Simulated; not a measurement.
# C₂H₄AlN: single points with varied inputs

How do the results and run time of C₂H₄AlN respond when the settings are drawn wide?

Program: an electronic-structure code, Gaussian basis. Level of theory: the settings change from run to run. These are calculated values, not measurements.

### Step 1. The geometry

The geometry comes from an earlier relaxation with PBE0-D4 in a triple-zeta def2 set; it is a stationary point, not always the lowest conformer.

8 atoms, charge 0, spin multiplicity 1.

Atoms are counted from 1 here; the program's logs count them from 0.

Bond lengths: C1–Al2 1.935 Å, C1–H5 1.095 Å, C1–H6 1.095 Å, C1–H7 1.092 Å, Al2–C3 1.945 Å, Al2–H8 1.576 Å, C3–N4 1.154 Å. Angles: Al2–C1–H5 110.6°, Al2–C1–H6 110.7°, Al2–C1–H7 112.6°, H5–C1–H6 106.4°, H5–C1–H7 108.1°, H6–C1–H7 108.2°, C1–Al2–C3 118.2°, C1–Al2–H8 126.1°, C3–Al2–H8 115.6°, Al2–C3–N4 179.2°.

### Step 2. PBE/STO-3G

This run has atoms shaken by 0.08 Å, finite nuclei, D3(BJ) dispersion, relativity set to scalar.

in.yaml reads:

```yaml
crystal:
  periodic: [false, false, false]
  atoms:
    - {symbol: C, position_ang: [-0.767849, 1.131379, -0.396809]}
    - {symbol: Al, position_ang: [-0.167060, -0.793944, 0.389849]}
    - {symbol: C, position_ang: [1.657670, -1.261137, 0.009072]}
    - {symbol: N, position_ang: [2.800726, -1.507974, 0.038794]}
    - {symbol: H, position_ang: [-1.472786, 0.833501, -1.033625]}
    - {symbol: H, position_ang: [-0.980445, 1.565784, 0.510632]}
    - {symbol: H, position_ang: [0.030834, 1.556462, -0.845898]}
    - {symbol: H, position_ang: [-1.063536, -1.714069, 1.330345]}
basis:
  gaussian: {orbitals: STO-3G, nuclear_model: gaussian}
hamiltonian: {xc: {name: PBE}, dispersion: d3bj, pseudopotentials: {relativity: scalar}}
output: {forces: true}
```

Launch:

```sh
$ dft run in.yaml --threads 2 --pin off --events-out ev --progress --plain --max-ram 22528MiB --backend cpu
```

The program printed:

```text
Functional definition: PBE
  name "PBE"
  cite "Perdew, Burke & Ernzerhof, Phys. Rev. Lett. 77, 3865 (1996) doi:10.1103/PhysRevLett.77.3865"
  parent pbe
  parameter kappa = 0.804
  parameter beta = 0.06672455060314922
  exchange = pbe_x(kappa = kappa, mu = beta*pi^2/3)
  correlation = pbe_c(beta = beta)
350 factors; integrals over basis functions are off by at most 8.3e-5 eV
mean field evaluation 1: about -10097.8123 eV, gradient 3.6e1 eV
mean field evaluation 2: about -10079.9915 eV, gradient 8.6e1 eV
mean field evaluation 4: about -10101.7208 eV, gradient 3.3e0 eV
mean field evaluation 8: about -10101.6535 eV, gradient 2.3e-1 eV
mean field -10101.65368390 eV, -371.2289257364 hartree, gradient 8.4e-6 eV, S^2 0.000000; 0 other end points of the search recorded, 0 dependent functions left out
the calculation of the forces begins
reference -10101.65370346 eV, -371.2289264555 hartree; 18, 18 occupied and 10, 10 virtual orbitals, 350 factors
Total energy: -10101.78297014 eV, -371.2336769183 hartree
Relativity: scalar
Atom 0 at    -0.767849     1.131379    -0.396809 Å, force     3.101490    -6.079390     4.078555 eV/Å
Atom 1 at    -0.167060    -0.793944     0.389849 Å, force    -0.949668     2.059503    -0.654157 eV/Å
Atom 2 at     1.657670    -1.261137     0.009072 Å, force    -5.543385     0.938613     0.450344 eV/Å
Atom 3 at     2.800726    -1.507974     0.038794 Å, force     5.147502    -1.076060    -0.126081 eV/Å
Atom 4 at    -1.472786     0.833501    -1.033625 Å, force    -4.345722    -0.539863    -3.063119 eV/Å
Atom 5 at    -0.980445     1.565784     0.510632 Å, force    -1.637839     2.015776     2.248774 eV/Å
Atom 6 at     0.030834     1.556462    -0.845898 Å, force     3.317965     1.897815    -2.001837 eV/Å
Atom 7 at    -1.063536    -1.714069     1.330345 Å, force     0.909657     0.783608    -0.932479 eV/Å
Dipole moment:    -0.665368     0.056159     0.090481 e Å
```

Wall time 0.51 s (2 threads of AMD EPYC 7R13, shared host).

Largest force 7.951 eV/Å, dipole 3.24 D.

### Step 3. PBEsol/def2-mTZVP

Options: unrestricted orbitals, D4 dispersion, relativity set to none, the search for lower states set to full.

in.yaml reads:

```yaml
crystal:
  periodic: [false, false, false]
  atoms:
    - {symbol: C, position_ang: [-0.707874, 1.015090, -0.332234]}
    - {symbol: Al, position_ang: [-0.141820, -0.683210, 0.402636]}
    - {symbol: C, position_ang: [1.702925, -1.234826, 0.128559]}
    - {symbol: N, position_ang: [2.800827, -1.548158, -0.041198]}
    - {symbol: H, position_ang: [-1.527000, 0.873125, -1.044968]}
    - {symbol: H, position_ang: [-1.095091, 1.668742, 0.456176]}
    - {symbol: H, position_ang: [0.100435, 1.540503, -0.844232]}
    - {symbol: H, position_ang: [-1.040203, -1.688365, 1.219463]}
basis:
  gaussian: {orbitals: def2-mTZVP}
magnetization: {spin_polarized: true, initial_magnetization: 0}
hamiltonian: {xc: {name: PBEsol}, dispersion: d4, pseudopotentials: {relativity: none}}
scf: {lower_state_search: full}
```

Same command.

The program printed:

```text
Functional definition: PBEsol
  name "PBEsol"
  cite "Perdew et al., Phys. Rev. Lett. 100, 136406 (2008) doi:10.1103/PhysRevLett.100.136406"
  cite "Perdew, Burke & Ernzerhof, Phys. Rev. Lett. 77, 3865 (1996) doi:10.1103/PhysRevLett.77.3865"
  parent pbesol
  exchange = pbesol_x
  correlation = pbesol_c
913 factors; their error is unknown
mean field evaluation 1: about -10176.4380 eV, gradient 5.5e1 eV
mean field evaluation 2: about -10144.1195 eV, gradient 8.8e1 eV
mean field evaluation 4: about -10189.8479 eV, gradient 9.4e0 eV
mean field evaluation 8: about -10190.2764 eV, gradient 1.8e-1 eV
mean field evaluation 16: about -10190.2373 eV, gradient 1.3e-4 eV
mean field -10190.23734873 eV, -374.4843153748 hartree, gradient 3.9e-5 eV, S^2 0.000000; 0 other end points of the search recorded, 0 dependent functions left out
reference -10190.23739057 eV, -374.4843169124 hartree; 18, 18 occupied and 73, 73 virtual orbitals, 913 factors
Total energy: -10190.27919320 eV, -374.4858531308 hartree
```

Run time: 1.3 s. Hardware: 2 threads of AMD EPYC 7R13, shared host.

⟨S²⟩ 0.000.

### Step 4. r2SCANh/6-31G*

Set apart from the defaults: finite nuclei, a point charge of 1.00 e beside it, D3(BJ) dispersion.

in.yaml, as its differences from that of step 3:

```diff
@@ -12,5 +12,4 @@
 basis:
-  gaussian: {orbitals: def2-mTZVP}
-magnetization: {spin_polarized: true, initial_magnetization: 0}
-hamiltonian: {xc: {name: PBEsol}, dispersion: d4, pseudopotentials: {relativity: none}}
-scf: {lower_state_search: full}
+  gaussian: {orbitals: "6-31G*", nuclear_model: gaussian, point_charges: [{charge: 1.00, position_ang: [6.350, 0.351, 0.834]}]}
+hamiltonian: {xc: {name: r2SCANh}, dispersion: d3bj}
+output: {forces: true}
```

Same command.

The program printed:

```text
Warning: the engine holds no damping parameters fitted to this dispersion correction and functional, so the run takes those fitted to r2scanh beside the three-body term, which d3bj leaves out (hamiltonian.dispersion, under Limitations)
Functional definition: r2SCANh
  name "r2SCANh"
  cite "Bursch, Neugebauer, Ehlert & Grimme, J. Chem. Phys. 156, 134105 (2022) doi:10.1063/5.0086040"
  cite "Furness, Kaplan, Ning, Perdew & Sun, J. Phys. Chem. Lett. 11, 8208 (2020) doi:10.1021/acs.jpclett.0c02405"
  cite "Furness, Kaplan, Ning, Perdew & Sun, J. Phys. Chem. Lett. 11, 9248 (2020) doi:10.1021/acs.jpclett.0c03077"
  parent r2scan
  parameter a = 0.1
  parameter k0 = 0.174
  parameter k1 = 0.065
  parameter a1 = 4.9479
  exchange = (1 - a)*r2scan_x(k0 = k0, k1 = k1, a1 = a1) + a*exact_x
  correlation = r2scan_c
717 factors; integrals over basis functions are off by at most 4.9e-4 eV
mean field evaluation 1: about -10214.8386 eV, gradient 5.8e1 eV
mean field evaluation 2: about -10202.6268 eV, gradient 8.8e1 eV
mean field evaluation 4: about -10222.4479 eV, gradient 3.8e0 eV
mean field evaluation 8: about -10222.5629 eV, gradient 1.0e-1 eV
mean field -10222.56297358 eV, -375.6722601770 hartree, gradient 7.4e-5 eV, S^2 0.000000; 0 other end points of the search recorded, 0 dependent functions left out
the calculation of the forces begins
reference -10222.56298414 eV, -375.6722605651 hartree; 18, 18 occupied and 54, 54 virtual orbitals, 717 factors
Total energy: -10222.60235160 eV, -375.6737072927 hartree
Atom 0 at    -0.707874     1.015090    -0.332234 Å, force     0.165556    -0.061351     0.049202 eV/Å
Atom 1 at    -0.141820    -0.683210     0.402636 Å, force    -0.552787    -0.017508     0.025174 eV/Å
Atom 2 at     1.702925    -1.234826     0.128559 Å, force    -0.979040     0.263867     0.149045 eV/Å
Atom 3 at     2.800827    -1.548158    -0.041198 Å, force     1.506118    -0.166464    -0.097264 eV/Å
Atom 4 at    -1.527000     0.873125    -1.044968 Å, force    -0.029766     0.006035    -0.033187 eV/Å
Atom 5 at    -1.095091     1.668742     0.456176 Å, force    -0.035955     0.050727     0.018196 eV/Å
Atom 6 at     0.100435     1.540503    -0.844232 Å, force    -0.005863     0.104575    -0.074432 eV/Å
Atom 7 at    -1.040203    -1.688365     1.219463 Å, force     0.079238    -0.041929     0.027770 eV/Å
Dipole moment:    -0.943854     0.372055     0.025320 e Å
```

It took 1.8 s on 2 threads of AMD EPYC 7R13, shared host.

Largest force 1.518 eV/Å, dipole 4.87 D.

### Step 5. PBE0/6-31G

Options: coordinates scaled by 1.05, a point charge of 2.00 e beside it.

in.yaml reads:

```yaml
crystal:
  periodic: [false, false, false]
  atoms:
    - {symbol: C, position_ang: [-0.743268, 1.065845, -0.348846]}
    - {symbol: Al, position_ang: [-0.148911, -0.717371, 0.422768]}
    - {symbol: C, position_ang: [1.788072, -1.296568, 0.134987]}
    - {symbol: N, position_ang: [2.940869, -1.625566, -0.043258]}
    - {symbol: H, position_ang: [-1.603350, 0.916781, -1.097216]}
    - {symbol: H, position_ang: [-1.149845, 1.752179, 0.478984]}
    - {symbol: H, position_ang: [0.105457, 1.617528, -0.886444]}
    - {symbol: H, position_ang: [-1.092213, -1.772783, 1.280436]}
basis:
  gaussian: {orbitals: 6-31G, point_charges: [{charge: 2.00, position_ang: [7.434, 0.390, -0.283]}]}
hamiltonian: {xc: {name: PBE0}}
output: {forces: true}
```

Same command.

The program printed:

```text
Functional definition: PBE0
  name "PBE0"
  cite "Adamo & Barone, J. Chem. Phys. 110, 6158 (1999) doi:10.1063/1.478522"
  cite "Perdew, Burke & Ernzerhof, Phys. Rev. Lett. 77, 3865 (1996) doi:10.1103/PhysRevLett.77.3865"
  parent pbe
  parameter a = 0.25
  parameter kappa = 0.804
  parameter beta = 0.06672455060314922
  exchange = (1 - a)*pbe_x(kappa = kappa, mu = beta*pi^2/3) + a*exact_x
  correlation = pbe_c(beta = beta)
652 factors; integrals over basis functions are off by at most 2.1e-4 eV
mean field evaluation 1: about -10209.6491 eV, gradient 5.4e1 eV
mean field evaluation 2: about -10194.3486 eV, gradient 9.3e1 eV
mean field evaluation 4: about -10216.5821 eV, gradient 4.4e0 eV
mean field evaluation 8: about -10216.7635 eV, gradient 1.3e-1 eV
mean field evaluation 16: about -10216.7635 eV, gradient 1.6e-5 eV
mean field -10216.76353288 eV, -375.4591346623 hartree, gradient 1.6e-5 eV, S^2 0.000000; 0 other end points of the search recorded, 0 dependent functions left out
the calculation of the forces begins
reference -10216.76356076 eV, -375.4591356867 hartree; 18, 18 occupied and 30, 30 virtual orbitals, 652 factors
Total energy: -10216.76356076 eV, -375.4591356867 hartree
Atom 0 at    -0.743268     1.065845    -0.348846 Å, force    -0.062798     0.632669    -0.262249 eV/Å
Atom 1 at    -0.148911    -0.717371     0.422768 Å, force    -0.584271     0.195169    -0.068337 eV/Å
Atom 2 at     1.788072    -1.296568     0.134987 Å, force     2.962729    -0.834116    -0.463962 eV/Å
Atom 3 at     2.940869    -1.625566    -0.043258 Å, force    -3.190203     1.287880     0.552150 eV/Å
Atom 4 at    -1.603350     0.916781    -1.097216 Å, force     1.170641     0.140817     1.005798 eV/Å
Atom 5 at    -1.149845     1.752179     0.478984 Å, force     0.550501    -0.949783    -1.076157 eV/Å
Atom 6 at     0.105457     1.617528    -0.886444 Å, force    -1.166161    -0.702499     0.688308 eV/Å
Atom 7 at    -1.092213    -1.772783     1.280436 Å, force     0.579460     0.419667    -0.379596 eV/Å
Dipole moment:    -1.181120     0.415476     0.082425 e Å
```

It took 0.96 s on 2 threads of AMD EPYC 7R13, shared host.

Largest force 3.484 eV/Å, dipole 6.03 D.

(Part 1 of 2 ends here.)
